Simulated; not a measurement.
# C2H6FGeN: single points with varied inputs, part 2 of 2

Gaussian basis; the settings change from run to run.

**7. r2SCAN50/cc-pVTZ-DK**

Options: high accuracy.

Input file in.yaml:

```yaml
crystal:
  periodic: [false, false, false]
  atoms:
    - {symbol: N, position_ang: [-1.607283, 0.942441, -1.281227]}
    - {symbol: C, position_ang: [-0.653616, 0.165370, -0.681868]}
    - {symbol: F, position_ang: [-0.596681, -1.027978, -1.291379]}
    - {symbol: C, position_ang: [0.111486, 0.415449, 0.377714]}
    - {symbol: Ge, position_ang: [1.274003, -0.899033, 1.167596]}
    - {symbol: H, position_ang: [-1.592193, 1.914225, -1.021659]}
    - {symbol: H, position_ang: [-1.726619, 0.783536, -2.269484]}
    - {symbol: H, position_ang: [0.046514, 1.404634, 0.814343]}
    - {symbol: H, position_ang: [1.805307, -0.323166, 2.491282]}
    - {symbol: H, position_ang: [2.476380, -1.219127, 0.259451]}
    - {symbol: H, position_ang: [0.528204, -2.213350, 1.455732]}
basis:
  gaussian: {orbitals: cc-pVTZ-DK}
hamiltonian: {xc: {name: r2SCAN50}}
accuracy: high
output: {forces: true}
```

Command:

```console
dft run in.yaml --threads 4 --pin off --events-out ev --progress --plain --max-ram 10444MiB
```

Output (excerpt; [...] marks lines left out):

```text
Functional definition: r2SCAN50
  name "r2SCAN50"
  cite "Bursch, Neugebauer, Ehlert & Grimme, J. Chem. Phys. 156, 134105 (2022) doi:10.1063/5.0086040"
  cite "Furness, Kaplan, Ning, Perdew & Sun, J. Phys. Chem. Lett. 11, 8208 (2020) doi:10.1021/acs.jpclett.0c02405"
  cite "Furness, Kaplan, Ning, Perdew & Sun, J. Phys. Chem. Lett. 11, 9248 (2020) doi:10.1021/acs.jpclett.0c03077"
  parent r2scan
[...]
4370 factors; integrals over basis functions are off by at most 2.4e-8 eV
[...]
mean field -63488.95769494 eV, -2333.1761609278 hartree, gradient 2.7e-8 eV, S^2 0.000000; 0 other end points of the search recorded, 0 dependent functions left out
[...]
reference -63488.95769554 eV, -2333.1761609499 hartree; 33, 33 occupied and 214, 214 virtual orbitals, 4370 factors
Total energy: -63488.95769554 eV, -2333.1761609499 hartree
Relativity: scalar
[...]
Atom 1 at    -0.653616     0.165370    -0.681868 Å, force     0.139820    -0.234026     0.068338 eV/Å
Atom 2 at    -0.596681    -1.027978    -1.291379 Å, force    -0.037811     0.753407     0.380234 eV/Å
Atom 3 at     0.111486     0.415449     0.377714 Å, force    -0.230116    -0.078614    -0.327695 eV/Å
Atom 4 at     1.274003    -0.899033     1.167596 Å, force     0.017352    -0.044467    -0.011113 eV/Å
Atom 5 at    -1.592193     1.914225    -1.021659 Å, force     0.029523    -0.486880    -0.128700 eV/Å
Atom 6 at    -1.726619     0.783536    -2.269484 Å, force     0.096510     0.062515     0.483557 eV/Å
Atom 7 at     0.046514     1.404634     0.814343 Å, force    -0.006748    -0.320389    -0.163580 eV/Å
Atom 8 at     1.805307    -0.323166     2.491282 Å, force    -0.132736    -0.135845    -0.321736 eV/Å
Atom 9 at     2.476380    -1.219127     0.259451 Å, force    -0.297053     0.082640     0.221805 eV/Å
Atom 10 at     0.528204    -2.213350     1.455732 Å, force     0.179721     0.329732    -0.072712 eV/Å
Dipole moment:    -0.219240     0.522103    -0.289457 e Å
```

It took 38 s on 4 threads of Arm Neoverse V1, shared host; peak memory 1.9 GiB.

Largest force 0.845 eV/Å, dipole 3.05 D.

**8. r2SCANh/def2-mTZVPP**

Options: atoms shaken by 0.15 Å, D3(BJ) with three-body dispersion.

Input file in.yaml:

```yaml
crystal:
  periodic: [false, false, false]
  atoms:
    - {symbol: N, position_ang: [-1.570605, 1.038314, -1.337645]}
    - {symbol: C, position_ang: [-0.828388, 0.216627, -0.558545]}
    - {symbol: F, position_ang: [-0.584103, -0.815827, -1.016993]}
    - {symbol: C, position_ang: [0.083951, 0.435199, 0.074623]}
    - {symbol: Ge, position_ang: [1.230979, -0.757372, 1.228809]}
    - {symbol: H, position_ang: [-1.517265, 2.176846, -0.935139]}
    - {symbol: H, position_ang: [-1.833903, 0.920959, -2.253279]}
    - {symbol: H, position_ang: [0.278551, 1.493269, 1.006189]}
    - {symbol: H, position_ang: [1.580246, -0.481494, 2.583478]}
    - {symbol: H, position_ang: [2.330072, -0.981186, -0.003856]}
    - {symbol: H, position_ang: [0.293130, -2.119909, 1.445300]}
basis:
  gaussian: {orbitals: def2-mTZVPP}
hamiltonian: {xc: {name: r2SCANh}, dispersion: d3bjatm}
```

Same command.

Output (excerpt; [...] marks lines left out):

```text
Functional definition: r2SCANh
  name "r2SCANh"
  cite "Bursch, Neugebauer, Ehlert & Grimme, J. Chem. Phys. 156, 134105 (2022) doi:10.1063/5.0086040"
  cite "Furness, Kaplan, Ning, Perdew & Sun, J. Phys. Chem. Lett. 11, 8208 (2020) doi:10.1021/acs.jpclett.0c02405"
  cite "Furness, Kaplan, Ning, Perdew & Sun, J. Phys. Chem. Lett. 11, 9248 (2020) doi:10.1021/acs.jpclett.0c03077"
  parent r2scan
[...]
1400 factors; their error is unknown
[...]
mean field -62886.41253557 eV, -2311.0330347407 hartree, gradient 2.5e-5 eV, S^2 0.000000; 0 other end points of the search recorded, 0 dependent functions left out
reference -62886.41254398 eV, -2311.0330350500 hartree; 33, 33 occupied and 119, 119 virtual orbitals, 1400 factors
Total energy: -62886.47794848 eV, -2311.0354386210 hartree
```

It took 4 s on 4 threads of Arm Neoverse V1, shared host.

**9. SPW92/cc-pVTZ**

This run has coordinates scaled by 1.12, high accuracy, the search for lower states set to off.

Input file in.yaml:

```yaml
crystal:
  periodic: [false, false, false]
  atoms:
    - {symbol: N, position_ang: [-1.800157, 1.055534, -1.434975]}
    - {symbol: C, position_ang: [-0.732050, 0.185215, -0.763692]}
    - {symbol: F, position_ang: [-0.668283, -1.151335, -1.446345]}
    - {symbol: C, position_ang: [0.124865, 0.465302, 0.423040]}
    - {symbol: Ge, position_ang: [1.426883, -1.006917, 1.307708]}
    - {symbol: H, position_ang: [-1.783257, 2.143932, -1.144258]}
    - {symbol: H, position_ang: [-1.933813, 0.877561, -2.541822]}
    - {symbol: H, position_ang: [0.052095, 1.573190, 0.912064]}
    - {symbol: H, position_ang: [2.021944, -0.361946, 2.790236]}
    - {symbol: H, position_ang: [2.773546, -1.365422, 0.290585]}
    - {symbol: H, position_ang: [0.591589, -2.478953, 1.630420]}
basis:
  gaussian: {orbitals: cc-pVTZ}
hamiltonian: {xc: {name: SPW92}}
accuracy: high
scf: {lower_state_search: off}
output: {forces: true}
```

The command is unchanged.

Output (excerpt; [...] marks lines left out):

```text
Functional definition: SPW92
  name "SPW92"
  cite "Dirac, Proc. Camb. Phil. Soc. 26, 376 (1930) doi:10.1017/S0305004100016108"
  cite "Slater, Phys. Rev. 81, 385 (1951) doi:10.1103/PhysRev.81.385"
  cite "Perdew & Wang, Phys. Rev. B 45, 13244 (1992) doi:10.1103/PhysRevB.45.13244"
[...]
4381 factors; integrals over basis functions are off by at most 2.8e-8 eV
[...]
mean field -62760.96028936 eV, -2306.4227497270 hartree, gradient 1.5e-8 eV, S^2 0.000000; 0 other end points of the search recorded, 0 dependent functions left out
[...]
reference -62760.96029378 eV, -2306.4227498895 hartree; 33, 33 occupied and 214, 214 virtual orbitals, 4381 factors
Total energy: -62760.96029378 eV, -2306.4227498895 hartree
Atom 0 at    -1.800157     1.055534    -1.434975 Å, force     2.328460    -0.523388    -0.071860 eV/Å
[...]
Atom 2 at    -0.668283    -1.151335    -1.446345 Å, force    -0.261749     4.060502     2.047718 eV/Å
Atom 3 at     0.124865     0.465302     0.423040 Å, force    -2.129667    -0.481942    -2.737700 eV/Å
Atom 4 at     1.426883    -1.006917     1.307708 Å, force    -0.357664     0.265749    -0.241224 eV/Å
Atom 5 at    -1.783257     2.143932    -1.144258 Å, force     0.300061    -3.270945    -0.868135 eV/Å
Atom 6 at    -1.933813     0.877561    -2.541822 Å, force     0.738345     0.491650     3.258148 eV/Å
Atom 7 at     0.052095     1.573190     0.912064 Å, force     0.107091    -2.625522    -1.248258 eV/Å
Atom 8 at     2.021944    -0.361946     2.790236 Å, force    -0.738697    -0.682884    -1.748415 eV/Å
Atom 9 at     2.773546    -1.365422     0.290585 Å, force    -1.594759     0.471417     1.140632 eV/Å
Atom 10 at     0.591589    -2.478953     1.630420 Å, force     0.928729     1.750578    -0.397079 eV/Å
Dipole moment:    -0.138056     0.549530    -0.179504 e Å
Checks for a lower state left out: stability, starts, cluster_reference, orbital_swaps, neighbouring_geometries, increment
```

Run time: 16 s. Hardware: 4 threads of Arm Neoverse V1, shared host; peak memory 1.2 GiB.

Largest force 4.555 eV/Å, dipole 2.85 D.

**10. wB97X/aug-cc-pVTZ**

Set apart from the defaults: charge +1, multiplicity 2, high accuracy.

Input file in.yaml:

```yaml
crystal:
  periodic: [false, false, false]
  atoms:
    - {symbol: N, position_ang: [-1.607283, 0.942441, -1.281227]}
    - {symbol: C, position_ang: [-0.653616, 0.165370, -0.681868]}
    - {symbol: F, position_ang: [-0.596681, -1.027978, -1.291379]}
    - {symbol: C, position_ang: [0.111486, 0.415449, 0.377714]}
    - {symbol: Ge, position_ang: [1.274003, -0.899033, 1.167596]}
    - {symbol: H, position_ang: [-1.592193, 1.914225, -1.021659]}
    - {symbol: H, position_ang: [-1.726619, 0.783536, -2.269484]}
    - {symbol: H, position_ang: [0.046514, 1.404634, 0.814343]}
    - {symbol: H, position_ang: [1.805307, -0.323166, 2.491282]}
    - {symbol: H, position_ang: [2.476380, -1.219127, 0.259451]}
    - {symbol: H, position_ang: [0.528204, -2.213350, 1.455732]}
basis:
  gaussian: {orbitals: aug-cc-pVTZ}
total_charge: 1
magnetization: {spin_polarized: true, initial_magnetization: 1}
hamiltonian: {xc: {name: wB97X}}
accuracy: high
output: {forces: true}
```

Same command.

Output (excerpt; [...] marks lines left out):

```text
Functional definition: wB97X
  name "wB97X"
  cite "Chai & Head-Gordon, J. Chem. Phys. 128, 084106 (2008) doi:10.1063/1.2834918"
  cite "Becke, J. Chem. Phys. 107, 8554 (1997) doi:10.1063/1.475007"
[...]
  # The coefficients of nought are those of the uniform gas.
[...]
      + exact_x_lr(omega)
[...]
      + integral(e_c_pw_opposite_spin*poly(b97_u_opposite, 1, cos1, cos2, cos3, cos4))
5828 factors; integrals over basis functions are off by at most 4.2e-9 eV
804 factors; integrals over basis functions are off by at most 2.5e-9 eV
[...]
mean field -62890.89198912 eV, -2311.1976516226 hartree, gradient 5.8e-8 eV, S^2 0.763369; 0 other end points of the search recorded, 0 dependent functions left out
[...]
reference -62890.89198302 eV, -2311.1976513984 hartree; 33, 32 occupied and 348, 349 virtual orbitals, 5828 factors
Total energy: -62890.89198302 eV, -2311.1976513984 hartree
[...]
Atom 1 at    -0.653616     0.165370    -0.681868 Å, force    -3.858504    -0.997977    -4.377998 eV/Å
Atom 2 at    -0.596681    -1.027978    -1.291379 Å, force     0.287625     1.117684     0.798203 eV/Å
Atom 3 at     0.111486     0.415449     0.377714 Å, force     1.167140     0.934857     2.058001 eV/Å
Atom 4 at     1.274003    -0.899033     1.167596 Å, force     1.385232    -1.186047     1.130886 eV/Å
Atom 5 at    -1.592193     1.914225    -1.021659 Å, force    -0.336060     0.303186     0.216338 eV/Å
Atom 6 at    -1.726619     0.783536    -2.269484 Å, force    -0.602806    -0.363511    -0.213088 eV/Å
Atom 7 at     0.046514     1.404634     0.814343 Å, force    -0.073536     0.047750     0.015555 eV/Å
Atom 8 at     1.805307    -0.323166     2.491282 Å, force    -0.238975     0.102000    -0.313012 eV/Å
Atom 9 at     2.476380    -1.219127     0.259451 Å, force    -0.365539     0.259667    -0.118809 eV/Å
Atom 10 at     0.528204    -2.213350     1.455732 Å, force    -0.179465     0.354558    -0.242034 eV/Å
Dipole moment:    -0.741177     1.062837    -0.631617 e Å
```

Run time: 4.3 min. Hardware: 4 threads of Arm Neoverse V1, shared host; peak memory 7.2 GiB.

Largest force 5.920 eV/Å, ⟨S²⟩ 0.763.

**11. The runs in one table**

| level | charge | multiplicity | geometry | functions | energy (eV) | time |
| --- | --- | --- | --- | --- | --- | --- |
| wPBEh/cc-pVTZ-DK | 0 | 1 | relaxed | 247 | -63482.751 | 27 s |
| SPW92/cc-pVTZ | 0 | 1 | relaxed | 247 | -62764.205 | 1.5 s |
| revPBE/def2-TZVPP | 0 | 1 | relaxed | 256 | -62892.526 | 2.6 s |
| PBE/cc-pVTZ-DK | 0 | 1 | scaled | 247 | -63480.532 | 2.8 s |
| wB97/def2-mTZVPP | 0 | 1 | relaxed | 152 | -62901.586 | 4.1 s |
| r2SCAN50/cc-pVTZ-DK | 0 | 1 | relaxed | 247 | -63488.958 | 38 s |
| r2SCANh/def2-mTZVPP | 0 | 1 | shaken | 152 | -62886.478 | 4 s |
| SPW92/cc-pVTZ | 0 | 1 | scaled | 247 | -62760.960 | 16 s |
| wB97X/aug-cc-pVTZ | 1 | 2 | relaxed | 381 | -62890.892 | 4.3 min |

**12. What came out**

What follows sums up all 2 parts.

| quantity | value |
| --- | --- |
| runs | 9 |
| quickest | SPW92/cc-pVTZ, 1.5 s |
| slowest | wB97X/aug-cc-pVTZ, 4.3 min |
| spread of total energies, same state and geometry | 724.8 eV |
| dipole, same state and geometry | 3.05 to 3.06 D |

**Reading.** wB97X/aug-cc-pVTZ took 175 times as long as SPW92/cc-pVTZ. The jobs differ in tasks and options as well as level. Total energies at one charge and spin differ by 725 eV between levels, so only differences within one level mean anything. Some of these runs are scalar-relativistic and others not, which shifts the totals of all-electron atoms past neon by several eV an atom and more; core potentials, where a basis has them, take the core out of the total altogether. At the PBE0-D4/def2-TZVP geometry and in the same state, the sound runs without point charges leave forces up to 0.84 eV/Å (r2SCAN50/cc-pVTZ-DK), against 4.6 eV/Å where the atoms were moved.
